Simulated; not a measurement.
# Sc2BC6: what a guessed cell relaxes into, part 3 of 3

Aim: relax a trial structure of Sc2BC6 and see where it ends.

DFT PBE, scalar-relativistic, plane waves, PAW. The steps go on from the part before.

## 6. Full relaxation

The end of the coarse run is made exact in the group found at a tolerance of 0.06 Å and reduced to its primitive cell.

Input file input.yaml:

```yaml
crystal:
  lattice:
    - [0.0, 3.3128497752, 3.3128497752]
    - [3.3128497752, 0.0, 3.3128497752]
    - [3.3128497752, 3.3128497752, 0.0]
  atoms:
    - { symbol: Sc, position: [0.25, 0.25, 0.25] }
    - { symbol: Sc, position: [0.75, 0.75, 0.75] }
    - { symbol: B, position: [0.0, 0.0, 0.0] }
    - { symbol: C, position: [0.6972541366, 0.3027458634, 0.3027458634] }
    - { symbol: C, position: [0.3027458634, 0.6972541366, 0.6972541366] }
    - { symbol: C, position: [0.3027458634, 0.6972541366, 0.3027458634] }
    - { symbol: C, position: [0.6972541366, 0.3027458634, 0.6972541366] }
    - { symbol: C, position: [0.3027458634, 0.3027458634, 0.6972541366] }
    - { symbol: C, position: [0.6972541366, 0.6972541366, 0.3027458634] }
basis:
  ecutwfc: 420
kpoints:
  mp_grid: { grid: [10, 10, 10] }
hamiltonian:
  xc: pbe
scf:
  occupations: { method: gaussian, width: 0.1 }
output:
  forces: true
  stress: true
  eigenvalues: true
relax:
  adjacent_minimum: "off"
  f_tol: 0.01
  max_steps: 80
  cell: { stress_tol: 0.05 }
```

On the command line:

```console
$ dft run input.yaml --threads 1 --pin off --max-ram 2048MiB --backend cpu --events-out ev --progress --plain --runs-dir out
```

Log:

```text
Warning: RAYON_NUM_THREADS=1 ignored (pool sized by the plan → 1); use --threads N
Engine: dft, aarch64-unknown-linux-gnu
Pseudopotentials: kind: paw
Pseudopotential: Sc, paw, valence charge 11, recommended cutoff 420 eV (normal), Sc.paw
Pseudopotential: B, paw, valence charge 3, recommended cutoff 420 eV (normal), B.paw
Pseudopotential: C, paw, valence charge 4, recommended cutoff 420 eV (normal), C.paw
Functional definition: PBE
  parameter kappa = 0.804
  parameter beta = 0.06672455060314922
  exchange = pbe_x(kappa = kappa, mu = beta*pi^2/3)
  correlation = pbe_c(beta = beta)
Crystal: 9 atoms, lattice volume = 72.717 Å³
Basis set: ecut = 420 eV, 1411 PW (Γ), exchange–correlation on 64×64×64 points (8 copies of the dense FFT grid, shifted against one another)
Bands: 34, of which v1, the nominal top of the filled ones, is band 25 counted from 1 (24 counted from 0)
Symmetry: 48 space group operations
Space group: Fm-3m (ITA 225), of the structure as read, at distance tolerance 4.2e-5 Å
k-points: 47 of 1000
Non-local potential: Sc, projectors of the file, l = 0: 3, l = 1: 2, l = 2: 3, l = 3: 1
Non-local potential: B, projectors of the file, l = 0: 2, l = 1: 2, l = 2: 1
Non-local potential: C, projectors of the file, l = 0: 2, l = 1: 2, l = 2: 1
PAW form: soft (Blöchl's): semilocal exchange-correlation on the pseudo side does not see the compensation charge
PAW one-centre angular grid: Sc, 590 points (default); XC on 64 Gauss nodes
PAW one-centre angular grid: B, 110 points (default); XC on 64 Gauss nodes
PAW one-centre angular grid: C, 110 points (default); XC on 64 Gauss nodes
Initial density: superposition of atomic densities (neutral atoms: chi_scale 0, normalization atom), corrected by the library's trained network
Initial wavefunctions: pseudopotential atomic-orbital guess
Functional: x = pbe(κ = 0.804, μ = 0.2195149727645171), c = pbe(β = 0.06672455060314922)
SCF iter   1: F=—  HF=-5919.773709 eV  |F-HF|=—  |Δ(HF+E_count)|=         —  Δρ=1.78e-2  dr2=3.76e-1  ethr=1.77e-3  ⟨swp⟩=4.4  Hψ=6392  notcnv=0
preconditioner: auto → Kerker (q_TF=auto, 2.555 Å⁻¹)  [metal: Δε(μ)=0.027 eV  Ē_g=15.645 eV  σ=0.100 eV  W_gap=0.15  n_scr=14 (ndim 8)  ℏωp=29.2 eV  f_vac=0.000  D(μ)=2.32/eV (n_scr^D=14)]
SCF iter   2: F=—  HF=-5919.698233 eV  |F-HF|=—  |Δ(HF+E_count)|=   7.55e-2  Δρ=6.86e-3  dr2=4.88e-2  ethr=7.67e-4  ⟨swp⟩=2.1  Hψ=2344  notcnv=0  defer=127
SCF iter   3: F=—  HF=-5919.685894 eV  |F-HF|=—  |Δ(HF+E_count)|=   1.23e-2  Δρ=2.36e-3  dr2=4.30e-3  ethr=9.96e-5  ⟨swp⟩=2.0  Hψ=1982  notcnv=0  defer=127
SCF iter   4: F=—  HF=-5919.684732 eV  |F-HF|=—  |Δ(HF+E_count)|=   1.16e-3  Δρ=4.37e-4  dr2=9.84e-5  ethr=8.77e-6  ⟨swp⟩=2.0  Hψ=1989  notcnv=0  defer=127
SCF iter   5: F=—  HF=-5919.684735 eV  |F-HF|=—  |Δ(HF+E_count)|=   3.20e-6  Δρ=8.40e-5  dr2=4.60e-6  ethr=2.01e-7  ⟨swp⟩=2.6  Hψ=2392  notcnv=0  defer=127
SCF iter   6: F=—  HF=-5919.684735 eV  |F-HF|=—  |Δ(HF+E_count)|=   1.88e-7  Δρ=1.43e-5  dr2=1.38e-7  ethr=9.39e-9  ⟨swp⟩=2.0  Hψ=2009  notcnv=0  defer=127
SCF iter   7: F=-5919.684735 eV  HF=-5919.684735 eV  |F-HF|=2.08e-9  |Δ(HF+E_count)|=   5.10e-9  Δρ=2.09e-6  dr2=3.60e-9  ethr=2.04e-10  ⟨swp⟩=8.9  Hψ=5924  notcnv=0
SCF 1 converged in 7 iterations: F = -5919.684735 eV  dr2 = 3.60e-9
relax step   1: F+E_penalty+E_count = -5919.68473488 eV  Δ(F+E_penalty+E_count) = +0.000e0 eV  max|allowed force component| = 9.415e-2 eV/Å  Δτ_max = 0.0000 Å  P = +0.236 GPa  Ω = 72.717 Å³  (7 SCF iters, dr2 threshold 1.00e-7 eV, accepted)
Crystal: 9 atoms, lattice volume = 72.859 Å³
Initial density: handed on by an earlier stage of this run
Initial wavefunctions: those handed on with the density
iter 1 solved again at ethr=2.13e-7 eV; its pass at ethr=3.10e-3 eV (dr2=1.04e-4 eV) is discarded
SCF iter   1: F=—  HF=-5919.685372 eV  |F-HF|=—  |Δ(HF+E_count)|=         —  Δρ=3.39e-4  dr2=1.10e-4  ethr=2.13e-7  ⟨swp⟩=2.2  Hψ=7314  notcnv=0
preconditioner: auto → Kerker (q_TF=auto, 2.554 Å⁻¹)  [metal: Δε(μ)=0.049 eV  Ē_g=15.620 eV  σ=0.100 eV  W_gap=0.26  n_scr=14 (ndim 8)  ℏωp=29.2 eV  f_vac=0.000  D(μ)=2.49/eV (n_scr^D=14)]
SCF iter   2: F=—  HF=-5919.685362 eV  |F-HF|=—  |Δ(HF+E_count)|=   9.93e-6  Δρ=1.50e-4  dr2=1.74e-5  ethr=2.13e-7  ⟨swp⟩=2.3  Hψ=1961  notcnv=0
SCF iter   3: F=—  HF=-5919.685358 eV  |F-HF|=—  |Δ(HF+E_count)|=   4.53e-6  Δρ=3.59e-5  dr2=1.04e-6  ethr=3.55e-8  ⟨swp⟩=2.0  Hψ=2138  notcnv=0
SCF iter   4: F=-5919.685358 eV  HF=-5919.685358 eV  |F-HF|=6.04e-10  |Δ(HF+E_count)|=   2.12e-7  Δρ=7.87e-6  dr2=1.90e-8  ethr=1.13e-9  ⟨swp⟩=5.5  Hψ=6228  notcnv=0
SCF 2 converged in 4 iterations: F = -5919.685358 eV  dr2 = 1.90e-8
relax step   2: F+E_penalty+E_count = -5919.68535772 eV  Δ(F+E_penalty+E_count) = -6.228e-4 eV  max|allowed force component| = 7.206e-2 eV/Å  Δτ_max = 0.0019 Å  P = -0.078 GPa  Ω = 72.859 Å³  energy of the carried Pulay correction = -3.767e-4 eV  (4 SCF iters, dr2 threshold 5.54e-7 eV, accepted)
Crystal: 9 atoms, lattice volume = 72.868 Å³
iter 1 solved again at ethr=2.12e-6 eV; its pass at ethr=3.10e-3 eV (dr2=1.04e-3 eV) is discarded
SCF iter   1: F=—  HF=-5919.686690 eV  |F-HF|=—  |Δ(HF+E_count)|=         —  Δρ=1.13e-3  dr2=1.06e-3  ethr=2.12e-6  ⟨swp⟩=2.0  Hψ=6962  notcnv=0
preconditioner: auto → Kerker (q_TF=auto, 2.554 Å⁻¹)  [metal: Δε(μ)=0.056 eV  Ē_g=15.646 eV  σ=0.100 eV  W_gap=0.30  n_scr=14 (ndim 8)  ℏωp=29.2 eV  f_vac=0.000  D(μ)=2.51/eV (n_scr^D=14)]
SCF iter   2: F=—  HF=-5919.686467 eV  |F-HF|=—  |Δ(HF+E_count)|=   2.23e-4  Δρ=4.76e-4  dr2=1.46e-4  ethr=2.12e-6  ⟨swp⟩=2.0  Hψ=1956  notcnv=0
SCF iter   3: F=—  HF=-5919.686438 eV  |F-HF|=—  |Δ(HF+E_count)|=   2.88e-5  Δρ=1.13e-4  dr2=6.34e-6  ethr=2.98e-7  ⟨swp⟩=2.0  Hψ=2074  notcnv=0
SCF iter   4: F=-5919.686437 eV  HF=-5919.686437 eV  |F-HF|=5.70e-8  |Δ(HF+E_count)|=   1.39e-6  Δρ=2.41e-5  dr2=2.96e-7  ethr=6.62e-10  ⟨swp⟩=4.2  Hψ=6546  notcnv=0
SCF 3 converged in 4 iterations: F = -5919.686437 eV  dr2 = 2.96e-7
relax step   3: F+E_penalty+E_count = -5919.68643669 eV  Δ(F+E_penalty+E_count) = -1.079e-3 eV  max|allowed force component| = 4.910e-3 eV/Å  Δτ_max = 0.0055 Å  P = +0.072 GPa  Ω = 72.868 Å³  energy of the carried Pulay correction = -3.998e-4 eV  (4 SCF iters, dr2 threshold 3.25e-7 eV, accepted)
Crystal: 9 atoms, lattice volume = 72.894 Å³
iter 1 solved again at ethr=1.26e-8 eV; its pass at ethr=3.10e-3 eV (dr2=6.17e-6 eV) is discarded
SCF iter   1: F=—  HF=-5919.686366 eV  |F-HF|=—  |Δ(HF+E_count)|=         —  Δρ=8.83e-5  dr2=5.95e-6  ethr=1.26e-8  ⟨swp⟩=2.1  Hψ=7105  notcnv=0
preconditioner: auto → Kerker (q_TF=auto, 2.554 Å⁻¹)  [metal: Δε(μ)=0.056 eV  Ē_g=15.641 eV  σ=0.100 eV  W_gap=0.30  n_scr=14 (ndim 8)  ℏωp=29.2 eV  f_vac=0.000  D(μ)=2.52/eV (n_scr^D=14)]
SCF iter   2: F=—  HF=-5919.686378 eV  |F-HF|=—  |Δ(HF+E_count)|=   1.15e-5  Δρ=3.57e-5  dr2=7.86e-7  ethr=1.21e-8  ⟨swp⟩=2.1  Hψ=2006  notcnv=0
SCF iter   3: F=—  HF=-5919.686378 eV  |F-HF|=—  |Δ(HF+E_count)|=   2.24e-7  Δρ=6.62e-6  dr2=1.43e-8  ethr=1.61e-9  ⟨swp⟩=2.0  Hψ=2109  notcnv=0
SCF iter   4: F=-5919.686378 eV  HF=-5919.686378 eV  |F-HF|=5.99e-10  |Δ(HF+E_count)|=   5.36e-9  Δρ=1.80e-6  dr2=1.54e-9  ethr=2.61e-11  ⟨swp⟩=3.7  Hψ=4058  notcnv=0
SCF 4 converged in 4 iterations: F = -5919.686378 eV  dr2 = 1.54e-9
relax step   4: F+E_penalty+E_count = -5919.68637756 eV  Δ(F+E_penalty+E_count) = +5.913e-5 eV  max|allowed force component| = 7.398e-5 eV/Å  Δτ_max = 0.0003 Å  P = -0.004 GPa  Ω = 72.894 Å³  energy of the carried Pulay correction = -4.687e-4 eV  (4 SCF iters, dr2 threshold 1.28e-8 eV, accepted)
Initial wavefunctions: pseudopotential atomic-orbital guess (no wavefunctions were taken with the density)
iter 1 solved again at ethr=1.56e-8 eV; its pass at ethr=3.10e-3 eV (dr2=7.66e-6 eV) is discarded
SCF iter   1: F=—  HF=-5919.687038 eV  |F-HF|=—  |Δ(HF+E_count)|=         —  Δρ=1.67e-5  dr2=4.05e-8  ethr=1.56e-8  ⟨swp⟩=3.3  Hψ=10776  notcnv=0
preconditioner: auto → Kerker (q_TF=auto, 2.554 Å⁻¹)  [metal: Δε(μ)=0.056 eV  Ē_g=15.641 eV  σ=0.100 eV  W_gap=0.30  n_scr=14 (ndim 8)  ℏωp=29.2 eV  f_vac=0.000  D(μ)=2.51/eV (n_scr^D=14)]
SCF iter   2: F=—  HF=-5919.687051 eV  |F-HF|=—  |Δ(HF+E_count)|=   1.24e-5  Δρ=8.79e-6  dr2=7.62e-9  ethr=8.26e-11  ⟨swp⟩=2.0  Hψ=2668  notcnv=0
SCF iter   3: F=—  HF=-5919.687051 eV  |F-HF|=—  |Δ(HF+E_count)|=   2.63e-8  Δρ=1.52e-6  dr2=2.40e-10  ethr=1.56e-11  ⟨swp⟩=2.0  Hψ=2323  notcnv=0
SCF iter   4: F=-5919.687051 eV  HF=-5919.687051 eV  |F-HF|=2.73e-12  |Δ(HF+E_count)|=  6.46e-10  Δρ=1.56e-7  dr2=7.61e-12  ethr=1.00e-12  ⟨swp⟩=5.0  Hψ=5291  notcnv=0
SCF 5 converged in 4 iterations: F = -5919.687051 eV  dr2 = 7.61e-12
relax step   5: F+E_penalty+E_count = -5919.68705070 eV  Δ(F+E_penalty+E_count) = -6.731e-4 eV  max|allowed force component| = 3.767e-4 eV/Å  Δτ_max = 0.0000 Å  P = +0.011 GPa  Ω = 72.894 Å³  stress off target by 1.07e-2 GPa  SCF on the basis re-selected at this cell (its energy is not comparable with the rows above)  (4 SCF iters)
basis re-selected at this cell: Δ(F+E_penalty+E_count) = -6.731e-4 eV, ΔP = +0.015 GPa vs the last step (what re-selecting the basis moved, of the pressure what is left beyond the Pulay correction that the steps carried, after the strain that the cell walked since its last selection, with what the two solves' SCF thresholds leave and, on support functions, any second-order correction that the steps lacked; it is no measure of the basis error at this ecutwfc). This SCF's stress stands 1.07e-2 GPa from its target on what of the cell is left free (relax.cell.stress_tol is 5.00e-2 GPa) and its largest allowed force component is 3.77e-4 eV/Å (relax.f_tol is 1.00e-2 eV/Å): within both
SCF converged after 4 iterations
Free energy (F): -5919.687051 eV
Harris-Foulkes:  -5919.687051 eV  (|F-HF|=2.73e-12)
Internal energy: -5919.674478 eV  (E = F + TS)
E sigma→0 (E₀):  -5919.680764 eV
Entropy (-TS):   -0.012573 eV (-1.397 meV/atom)
Fermi energy:    15.227429 eV
--- Per-component energies (eV) ---
  E_band       = -58.775160
  E_kinetic    = 1097.676874
  E_local      = -1625.328902  (includes V_loc(G=0)·N_el)
  E_nonlocal   = 337.797581
  E_hartree    = 528.921055
  E_xc         = -531.959606
  E_vxc        = -658.287301  (∫ρ·V_xc dr)
  E_paw        = -2579.609687  (= ΣΔE_a)
  E_vpaw       = -268.475602  (= ΣTr[D̂ρ^β])
  E_aug_tail   = 0.000052  (compensation charges beyond the density's cutoff)
  E_ewald      = -3147.171844
  E_smearing   = -0.012573  (= −TS)
  E_closure    = -0.000000  (closes the sum)
  Σ components = -5919.687051   (vs F -5919.687051, Δ=0.00e0)
--- Forces (eV/Å), atoms counted from 1 ---
  atom   1  Sc     0.00000000     0.00000000     0.00000000
  atom   2  Sc    -0.00000000    -0.00000000    -0.00000000
  atom   3  B     -0.00000000     0.00000000    -0.00000000
  atom   4  C      0.00037667     0.00000000    -0.00000000
  atom   5  C     -0.00037667    -0.00000000     0.00000000
  atom   6  C     -0.00000000     0.00037667    -0.00000000
  atom   7  C      0.00000000    -0.00037667     0.00000000
  atom   8  C     -0.00000000    -0.00000000     0.00037667
  atom   9  C      0.00000000     0.00000000    -0.00037667
  max |Σ_I F_I| component: 3.70e-17 eV/Å
--- Stress (GPa, compression-positive) ---
        0.010673       0.000000       0.000000
        0.000000       0.010673       0.000000
        0.000000       0.000000       0.010673
  P = ⅓ Tr σ = 0.0107 GPa (0.107 kbar)
--- Band table (eV; the first three rows and the last of 47) ---
  k-point 0: bands = ["-34.4404", "-34.3735", "-13.3019", "-13.3019", "-13.3019", "-13.1087", "-13.1087", "-13.1087", "-5.0047", "1.9381", "1.9381", "1.9381", "3.0897", "7.0737", "7.0737", "8.0821", "8.0821", "8.0821", "8.1065", "8.1065", "8.1065", "15.3160", "15.5592", "15.5592", "15.5592", "17.1944", "17.1944", "17.1944", "17.5970", "17.5970", "18.5814", "18.5814", "19.0906", "19.0906"]
  k-point 1: bands = ["-34.4387", "-34.3751", "-13.3004", "-13.2978", "-13.2978", "-13.1187", "-13.1140", "-13.1140", "-4.9560", "1.5802", "1.9622", "1.9622", "3.5358", "6.7170", "6.7170", "7.8461", "8.1075", "8.1075", "8.1215", "8.6081", "8.6081", "14.9208", "14.9208", "15.5245", "15.6013", "17.2770", "17.3845", "17.3845", "18.0349", "18.0349", "18.5001", "18.5001", "18.9682", "18.9682"]
  k-point 2: bands = ["-34.4338", "-34.3797", "-13.2959", "-13.2857", "-13.2857", "-13.1453", "-13.1292", "-13.1292", "-4.8262", "1.0564", "2.0264", "2.0264", "4.2724", "6.2173", "6.2173", "7.3357", "8.1598", "8.1971", "8.1971", "9.5185", "9.5185", "13.8914", "13.8914", "15.7196", "15.9043", "17.4674", "17.4674", "17.6395", "18.0175", "18.0175", "18.4431", "18.6865", "18.6865", "18.8152"]
  k-point 46: bands = ["-34.4096", "-34.4028", "-13.4355", "-13.3913", "-13.2653", "-13.1727", "-13.0561", "-13.0416", "-4.3132", "1.1072", "1.4886", "1.5101", "3.3854", "6.1578", "7.3296", "7.9196", "9.0141", "9.0486", "9.3069", "9.6147", "10.7510", "12.2269", "13.1913", "13.7018", "14.8520", "15.2665", "15.5493", "16.1203", "16.8070", "17.1989", "17.3144", "18.0633", "18.8046", "18.9254"]
--- Relaxed structure (4 steps of the walk, 4 accepted, 1 SCFs on fresh bases) ---
  F+E_penalty+E_count = -5919.68705070 eV   max|allowed force component| = 3.767e-4 eV/Å   (the final SCF, on the basis selected at the relaxed cell)
  cell:  # Å, volume = 72.8936 Å³
    - [-4.267374077550057e-34, 3.315531549823604, 3.315531549823604]
    - [3.315531549823604, -2.587493610454792e-34, 3.315531549823604]
    - [3.315531549823604, 3.315531549823604, -6.631945161565666e-34]
  atoms:
    - { symbol: Sc, position: [0.25, 0.25, 0.25] }
    - { symbol: Sc, position: [0.75, 0.75, 0.75] }
    - { symbol: B, position: [-1.818176437636247e-20, -1.636358793872657e-20, 1.8181764376361637e-21] }
    - { symbol: C, position: [0.6961933692800146, 0.30380663071998537, 0.30380663071998537] }
    - { symbol: C, position: [0.3038066307199856, 0.6961933692800144, 0.6961933692800144] }
    - { symbol: C, position: [0.30380663071998537, 0.6961933692800146, 0.30380663071998537] }
    - { symbol: C, position: [0.6961933692800144, 0.3038066307199856, 0.6961933692800144] }
    - { symbol: C, position: [0.30380663071998537, 0.30380663071998537, 0.6961933692800146] }
    - { symbol: C, position: [0.6961933692800144, 0.6961933692800144, 0.3038066307199856] }
```

Wall time 70 s (1 thread of Arm Neoverse N1, shared host); peak memory 0.46 GiB.

Step by step:

| step | E - E(step 1) (eV/cell) | largest force component (eV/Å) | pressure (GPa) | volume (Å³) |
| --- | --- | --- | --- | --- |
| 1 | 0.0000 | 0.0941 | 0.24 | 72.72 |
| 2 | -0.0006 | 0.0721 | -0.08 | 72.86 |
| 3 | -0.0017 | 0.0049 | 0.07 | 72.87 |
| 4 | -0.0016 | 0.0001 | 0.00 | 72.89 |
| 5 | -0.0023 | 0.0004 | 0.01 | 72.89 |

Step 1 is the start. Step 5 repeats the geometry before it on a plane-wave basis chosen anew for that cell, so its energy need not be comparable with the rows above.

Lengths and angles in the start's conventional setting:

|  | before | after | change |
| --- | --- | --- | --- |
| a (Å) | 6.626 | 6.631 | +0.1 % |
| b (Å) | 6.626 | 6.631 | +0.1 % |
| c (Å) | 6.626 | 6.631 | +0.1 % |
| volume (Å³/atom) | 8.08 | 8.10 | +0.2 % |
| shortest distance (Å) | 1.848 | 1.840 | -0.5 % |
| space group (0.01 Å) | Fm-3m | Fm-3m | same |

The run keeps the 48 symmetry operations of the start, so it could not have lowered the symmetry.

## 7. The same system, input altered

Edit input.yaml of step 6 so:

```diff
@@ -25,4 +25,4 @@
   forces: true
+  eigenvalues: true
   stress: true
-  eigenvalues: true
 relax:
@@ -32 +32,2 @@
   cell: { stress_tol: 0.05 }
+total_charge: -1
```

On the command line:

```console
$ dft run input.yaml --threads 1 --pin off --max-ram 2048MiB --backend cpu --events-out ev --progress --plain --runs-dir out
```

Log (excerpt; [...] marks lines left out):

```text
Warning: RAYON_NUM_THREADS=1 ignored (pool sized by the plan → 1); use --threads N
[...]
Pseudopotentials: kind: paw
Pseudopotential: Sc, paw, valence charge 11, recommended cutoff 420 eV (normal), Sc.paw
Pseudopotential: B, paw, valence charge 3, recommended cutoff 420 eV (normal), B.paw
Pseudopotential: C, paw, valence charge 4, recommended cutoff 420 eV (normal), C.paw
Functional definition: PBE
[...]
Crystal: 9 atoms, lattice volume = 72.717 Å³
[...]
    - { symbol: C, position: [0.7079672688778085, 0.2920327311221915, 0.2920327311221915] }
    - { symbol: C, position: [0.2920327311221915, 0.7079672688778085, 0.7079672688778085] }
    - { symbol: C, position: [0.2920327311221915, 0.7079672688778085, 0.2920327311221915] }
    - { symbol: C, position: [0.7079672688778085, 0.2920327311221915, 0.7079672688778085] }
    - { symbol: C, position: [0.2920327311221915, 0.2920327311221915, 0.7079672688778085] }
    - { symbol: C, position: [0.7079672688778085, 0.7079672688778085, 0.2920327311221915] }
```

Run time: 2 min. Hardware: 1 thread of Arm Neoverse N1, shared host; peak memory 0.47 GiB.

## 8. Can this result be trusted?

The run converged and reported no error. That alone doesn't make the input a sound one.

The suspect setting: total_charge is -1. The net charge is not the one intended, so the run treats another number of electrons.

To undo it: delete total_charge (the default then holds).

```
    run     ending   energy change  pressure (GPa)  gap (eV)  force (eV/Å)  cycles   time
 step 6  converged               -             0.0      0.00          0.00       -   70 s
altered  converged  not comparable             0.0      0.00          0.00       -  2 min
```

Total energies don't compare across a change of charge; the final volume goes from 72.89 to 68.57 Å³. A charged periodic cell is neutralised by a uniform background, so its energy and pressure also depend on the cell's size. Cost: 2 min against 70 s.

## 9. What came out

The summary covers parts 1 to 3. Changes of volume or cell count from the first structure of part 1.

```
                              quantity                                                                      value
symmetry at the end (tolerance 0.05 Å)                                                space group Fm-3m (No. 225)
                     conventional cell  a = 6.631 Å, b = 6.631 Å, c = 6.631 Å, α = 90.00°, β = 90.00°, γ = 90.00°
                                volume                                                               8.10 Å³/atom
              energy over the elements                                                              +1.50 eV/atom
                       gap on the mesh                                                               none (metal)
```

**Reading.** The space group Fm-3m (No. 225) is kept, and the volume per atom shrinks by 35.7 % from the first guess. With a positive formation energy it can't be a ground state. No finished test with a distortion of lower symmetry is shown, so the end may be a saddle point. Other magnetic orders were not searched.
